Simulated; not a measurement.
# SrMg: response to strain

Aim: deform SrMg (equal xx and yy strain of -2 %) and compute stress, forces and field gradients with LAPW, PAW and all-electron datasets made for the crystal.

Program: an electronic-structure code. Level of theory: DFT LDA, scalar-relativistic. These are calculated values, not measurements.

### 1 Starting point

The structure is cubic, space group Pm-3m (No. 221). The conventional cell has a = 3.900 Å, b = 3.900 Å, c = 3.900 Å, α = 90.00°, β = 90.00°, γ = 90.00°. Sr (site symmetry m-3m) is surrounded by 8 Mg at 3.38 Å. Mg (site symmetry m-3m) is surrounded by 8 Sr at 3.38 Å.

As a file:

```
Sr Mg
1.0
     3.90000    0.00000    0.00000
     0.00000    3.90000    0.00000
     0.00000    0.00000    3.90000
Sr Mg
1 1
Cartesian
  1.9500 1.9500 1.9500
  0.0000 0.0000 0.0000
```

Atoms are numbered in the order of the input: Sr1, Mg2.

### 2 After the deformation

Space group Pm-3m before, P4/mmm after.

### 3 All-electron LAPW

input.yaml reads:

```yaml
crystal:
  lattice:
    - [3.822, 0.0, 0.0]
    - [0.0, 3.822, 0.0]
    - [0.0, 0.0, 3.9]
  atoms:
    - { symbol: Sr, position: [0.5, 0.5, 0.5] }
    - { symbol: Mg, position: [0.0, 0.0, 0.0] }
kpoints:
  mp_grid: { grid: [9, 9, 9] }
  band_path:
    path:
      - [0.0, 0.0, 0.0]
      - [0.0, 0.5, 0.0]
      - [0.5, 0.5, 0.0]
      - [0.0, 0.0, 0.0]
      - [0.0, 0.0, 0.5]
      - [0.0, 0.5, 0.5]
      - [0.5, 0.5, 0.5]
      - [0.0, 0.0, 0.5]
      - [0.0, 0.5, 0.0]
    npoints: 5
scf:
  occupations: { method: fermi_dirac, width: 0.05 }
hamiltonian:
  xc: lda
  pseudopotentials: { kind: all_electron, lapw: { basis_error: 0.0005 } }
output:
  forces: true
  stress: true
  eigenvalues: true
```

On the command line:

```console
$ dft run input.yaml --threads 1 --pin off --max-ram 3072MiB --backend cpu --events-out ev --progress --plain --runs-dir out
```

The program printed (excerpt; [...] marks lines left out):

```text
LAPW: plane waves up to 5.727 Å⁻¹, error target 5.0e-4 eV per atom; small_component_spin mean_spin; Mg in spheres of 1.564 Å, 10 of its electrons in bands, Dirac shells []; Sr in spheres of 1.769 Å, 20 of its electrons in bands, Dirac shells []
[...]
Pseudopotentials: kind: all_electron
Pseudopotential: Sr, LAPW, valence charge 20, Koelling and Harmon's equation, gaussian nucleus
Pseudopotential: Mg, LAPW, valence charge 10, Koelling and Harmon's equation, gaussian nucleus
Functional definition: SPW92
[...]
Crystal: 2 atoms, lattice volume = 56.970 Å³
Basis set: ecut = 124.96027630555992 eV, 179 PW (Γ), exchange–correlation at level 2
Bands: 19, of which v1, the nominal top of the filled ones, is band 15 counted from 1 (14 counted from 0)
Symmetry: 16 space group operations
Space group: P4/mmm (ITA 123), of the structure as read, at distance tolerance 3.8e-5 Å
k-points: 75 of 729
[...]
SCF iter   1: F=—  HF=-91848.615119 eV  |F-HF|=—  |Δ(HF+E_count)|=         —  Δρ=6.30e-3  dr2=2.40e-2  ethr=7.96e-5  ⟨swp⟩=3.2  Hψ=9581  notcnv=0
[...]
SCF iter   8: F=-91848.597702 eV  HF=-91848.597702 eV  |F-HF|=8.86e-8  |Δ(HF+E_count)|=   6.13e-8  Δρ=7.83e-6  dr2=8.15e-8  ethr=1.93e-9  ⟨swp⟩=2.0  Hψ=4299  notcnv=0
[...]
NSCF: frozen V_eff on 41 k-points
SCF converged after 8 iterations
Free energy (F): -91848.597702 eV
[...]
E sigma→0 (E₀):  -91848.592329 eV
Entropy (-TS):   -0.010746 eV (-5.373 meV/atom)
Fermi energy:    8.083408 eV
[...]
--- Forces (eV/Å), atoms counted from 1 ---
  atom   1  Sr     0.00000000    -0.00000000    -0.00000000
  atom   2  Mg    -0.00000000     0.00000000     0.00000000
[...]
--- Stress (GPa, compression-positive) ---
        5.057905      -0.000000      -0.000000
       -0.000000       5.057905      -0.000000
       -0.000000      -0.000000       4.740288
  P = ⅓ Tr σ = 4.9520 GPa (49.520 kbar)
--- Band table (eV; the first three rows and the last of 75) ---
  k-point 0: bands = ["-114.3665", "-114.3648", "-114.3632", "-114.3623", "-114.3623", "-66.9199", "-34.3428", "-34.3414", "-34.3414", "-27.3051", "-9.2909", "-9.2696", "-9.2696", "2.7352", "8.6225", "8.6801", "12.4390", "12.7947", "12.7947"]
[...]
```

It took 8.6 s on 1 thread of Intel Xeon Platinum 8488C (Sapphire Rapids), shared host; peak memory 0.34 GiB.

Read from it: pressure 4.95 GPa; no gap.

### 4 PAW with frozen cores

input.yaml reads:

```yaml
crystal:
  lattice:
    - [3.822, 0.0, 0.0]
    - [0.0, 3.822, 0.0]
    - [0.0, 0.0, 3.9]
  atoms:
    - { symbol: Sr, position: [0.5, 0.5, 0.5] }
    - { symbol: Mg, position: [0.0, 0.0, 0.0] }
kpoints:
  mp_grid: { grid: [9, 9, 9] }
scf:
  occupations: { method: fermi_dirac, width: 0.05 }
hamiltonian:
  xc: lda
  pseudopotentials: { kind: paw }
output:
  forces: true
  stress: true
  eigenvalues: true
  efg: { contact_densities: true }
  write_density: true
  write_potential: true
  elf: true
  volumetric_format: npy
```

On the command line:

```console
$ dft run input.yaml --threads 1 --pin off --max-ram 3072MiB --backend cpu --events-out ev --progress --plain --runs-dir out
```

The program printed (excerpt; [...] marks lines left out):

```text
Sr: output.efg is read without spin–orbit coupling, which moves field gradients at and beside such atoms by some per cent and up to a factor of two; PAW files take it under magnetization.noncollinear and magnetization.spin_orbit
[...]
Pseudopotentials: kind: paw
Pseudopotential: Sr, paw, valence charge 10, recommended cutoff 420 eV (normal)
Pseudopotential: Mg, paw, valence charge 10, recommended cutoff 420 eV (normal)
[... 1 set-up line as earlier in the session ...]
[...]
Crystal: 2 atoms, lattice volume = 56.970 Å³
Basis set: ecut = 420 eV, 1101 PW (Γ)
Bands: 14, of which v1, the nominal top of the filled ones, is band 10 counted from 1 (9 counted from 0)
[... 2 set-up lines as earlier in the session ...]
k-points: 75 of 729
[...]
--- Forces (eV/Å), atoms counted from 1 ---
  atom   1  Sr     0.00000000    -0.00000000    -0.00000000
  atom   2  Mg    -0.00000000     0.00000000     0.00000000
[...]
--- Stress (GPa, compression-positive) ---
        5.050857      -0.000000      -0.000000
       -0.000000       5.050857      -0.000000
       -0.000000      -0.000000       4.732812
  P = ⅓ Tr σ = 4.9448 GPa (49.448 kbar)
--- PAW observables at the nuclei: V_zz in 10²¹ V/m², potentials from the cell's mean, atoms counted from 1 ---
  atom   1  Sr V_zz =    -0.502548   η = 0.0000   by run symmetry: allowed
            electrostatic potential = -5507.535783 V   contact ρ = 399285.163905 e/Å³
  atom   2  Mg V_zz =    +0.023452   η = 0.0000   by run symmetry: allowed
            electrostatic potential = -1101.211331 V   contact ρ = 7721.136823 e/Å³
--- Band table (eV; the first three rows and the last of 75) ---
  k-point 0: bands = ["-67.6888", "-35.1189", "-35.1174", "-35.1174", "-28.0721", "-10.0562", "-10.0349", "-10.0349", "1.9716", "7.8590", "7.9167", "11.6742", "12.0299", "12.0299"]
[...]
```

Run time: 3.8 s. Hardware: 1 thread of Intel Xeon Platinum 8488C (Sapphire Rapids), shared host; peak memory 0.43 GiB.

Read from it: pressure 4.94 GPa; no gap; Vzz Sr1 -0.50 (η = 0.00), Mg2 0.02 (η = 0.00) (10²¹ V/m²).

Density in a lattice plane of the grid's cell (edges 3.82 and 3.90 Å, at 0.000 of the third edge), which holds Mg.

Ten even steps from ' ' (0.05 e/Å³) to '@' (31.34 e/Å³):
```
##**--..                                  ..--**
--::..                                      ..::
                                                
                                                
                                                
                                                
                                                
                                                
                                                
                                                
                                                
                                                
                                                
                                                
                                                
                                                
                                                
--::..                                      ..::
##**--..                                  ..--**
@@%%==::                                  ::==%%
```
Columns run along the first of these edges and rows up along the second, over one cell in 24 and 20 even steps from the bottom left corner. Atoms in the plane (fractional): Mg at (0.00, 0.00).

ELF in the same plane.

Ten even steps from ' ' (0.06) to '@' (0.73):
```
::--====--    ::**%%@@@@@@@@@@%%**::    --====--
++++++--..    --##%%@@@@@@@@@@%%##--    ..--++++
====--..    ::++##%%%%%%%%%%%%%%##++::    ..--==
..        ..==**##################**==..        
      ..--++**####**++++++++++**####**++--..    
--====++**####**++====------====++**####**++====
%%%%%%%%%%##**++==--::......::--==++**##%%%%%%%%
@@@@@@@@%%##**==--::..      ..::--==**##%%@@@@@@
@@@@@@@@%%**++--::..          ..::--++**%%@@@@@@
@@@@@@%%%%**++--::..          ..::--++**%%%%@@@@
@@@@@@@@%%**++--::..          ..::--++**%%@@@@@@
@@@@@@@@%%##**==--::..      ..::--==**##%%@@@@@@
%%%%%%%%%%##**++==--::......::--==++**##%%%%%%%%
--====++**####**++====------====++**####**++====
      ..--++**####**++++++++++**####**++--..    
..        ..==**##################**==..        
====--..    ::++##%%%%%%%%%%%%%%##++::    ..--==
++++++--..    --##%%@@@@@@@@@@%%##--    ..--++++
::--====--    ::**%%@@@@@@@@@@%%**::    --====--
..::==++--..  ::**%%@@@@@@@@@@%%**::  ..--++==::
```
Columns run along the first of these edges and rows up along the second, over one cell in 24 and 20 even steps from the bottom left corner. Atoms in the plane (fractional): Mg at (0.00, 0.00).

Both are smooth fields of the valence electrons: close to the nuclei they are not physical.

Maxima of ELF outside the ion cores: 0.73 between the atoms, 1.8 Å from Mg.

### 5 Datasets made for this crystal

Changes to input.yaml since step 4:

```diff
@@ -14,3 +14,3 @@
   xc: lda
-  pseudopotentials: { kind: paw }
+  pseudopotentials: { kind: all_electron, datasets: crystal }
 output:
@@ -20,5 +20 @@
   efg: { contact_densities: true }
-  write_density: true
-  write_potential: true
-  elf: true
-  volumetric_format: npy
```

On the command line:

```console
$ dft run input.yaml --threads 1 --pin off --max-ram 3072MiB --backend cpu --events-out ev --progress --plain --runs-dir out
```

The program printed (excerpt; [...] marks lines left out):

```text
[...]
band count auto-derived: 13 (N_el = 12.0; filled up to band 6; 10 by the electrons, moments and atoms)
Sr: output.efg is read without spin–orbit coupling, which moves field gradients at and beside such atoms by some per cent and up to a factor of two; PAW files take it under magnetization.noncollinear and magnetization.spin_orbit
[...]
[... 1 set-up line as earlier in the session ...]
Pseudopotential: Sr, paw, valence charge 10, recommended cutoff 220 eV (normal), Koelling and Harmon's equation, gaussian nucleus
Pseudopotential: Mg, paw, valence charge 2, recommended cutoff 220 eV (normal), Koelling and Harmon's equation, gaussian nucleus
[... 1 set-up line as earlier in the session ...]
[...]
Crystal: 2 atoms, lattice volume = 56.970 Å³
Basis set: ecut = 220 eV, 437 PW (Γ)
Bands: 13, of which v1, the nominal top of the filled ones, is band 6 counted from 1 (5 counted from 0)
[... 1 set-up line as earlier in the session ...]
[...]
--- Forces (eV/Å), atoms counted from 1 ---
  atom   1  Sr     0.00000000    -0.00000000    -0.00000000
  atom   2  Mg    -0.00000000     0.00000000     0.00000000
[...]
--- Stress (GPa, compression-positive) ---
        5.055483      -0.000000       0.000000
       -0.000000       5.055483      -0.000000
        0.000000      -0.000000       4.738096
  P = ⅓ Tr σ = 4.9497 GPa (49.497 kbar)
--- PAW observables at the nuclei: V_zz in 10²¹ V/m², potentials from the cell's mean, atoms counted from 1 ---
  atom   1  Sr V_zz =    -0.500795   η = 0.0000   by run symmetry: allowed
            electrostatic potential = -5503.399979 V   contact ρ = 399347.880167 e/Å³
  atom   2  Mg V_zz =    +0.022284   η = 0.0000   by run symmetry: allowed
            electrostatic potential = -1099.244408 V   contact ρ = 7725.433716 e/Å³
--- Band table (eV; the first three rows and the last of 75) ---
  k-point 0: bands = ["-27.3058", "-9.2915", "-9.2702", "-9.2702", "2.7352", "8.6223", "8.6799", "12.4390", "12.7948", "12.7948", "13.2546"]
[...]
```

Wall time 5.9 s (1 thread of Intel Xeon Platinum 8488C (Sapphire Rapids), shared host); peak memory 0.42 GiB.

This run gives: pressure 4.95 GPa; no gap; Vzz Sr1 -0.50 (η = 0.00), Mg2 0.02 (η = 0.00) (10²¹ V/m²).

### 6 Stress and forces compared

Stress (GPa, compression positive):

```tsv
method	xx	yy	zz	yz	xz	xy
LAPW	5.06	5.06	4.74	0.00	0.00	0.00
PAW	5.05	5.05	4.73	0.00	0.00	0.00
crystal datasets	5.06	5.06	4.74	0.00	0.00	0.00
```

| method | pressure (GPa) | Vzz Sr1 (10²¹ V/m²) | Vzz Mg2 (10²¹ V/m²) | SCF cycles, all passes |
| --- | --- | --- | --- | --- |
| LAPW | 4.95 | – | – | 8 |
| PAW | 4.94 | -0.50 | 0.02 | 6 |
| crystal datasets | 4.95 | -0.50 | 0.02 | 6 |

### 7 What came out

| quantity | value |
| --- | --- |
| pressure | LAPW 4.95, PAW 4.94, crystal datasets 4.95 GPa |
| largest shear or deviatoric stress (LAPW) | 0.21 GPa |

**Reading.** The largest part of the stress beyond the pressure is 0.21 GPa in size, in the zz component; the atoms are carried along and not relaxed. No run of the undeformed cell stands beside it, so the pressure holds what the given cell had before the change. PAW: stress within 0.01 GPa of LAPW. Crystal datasets: stress within 0.01 GPa of LAPW.
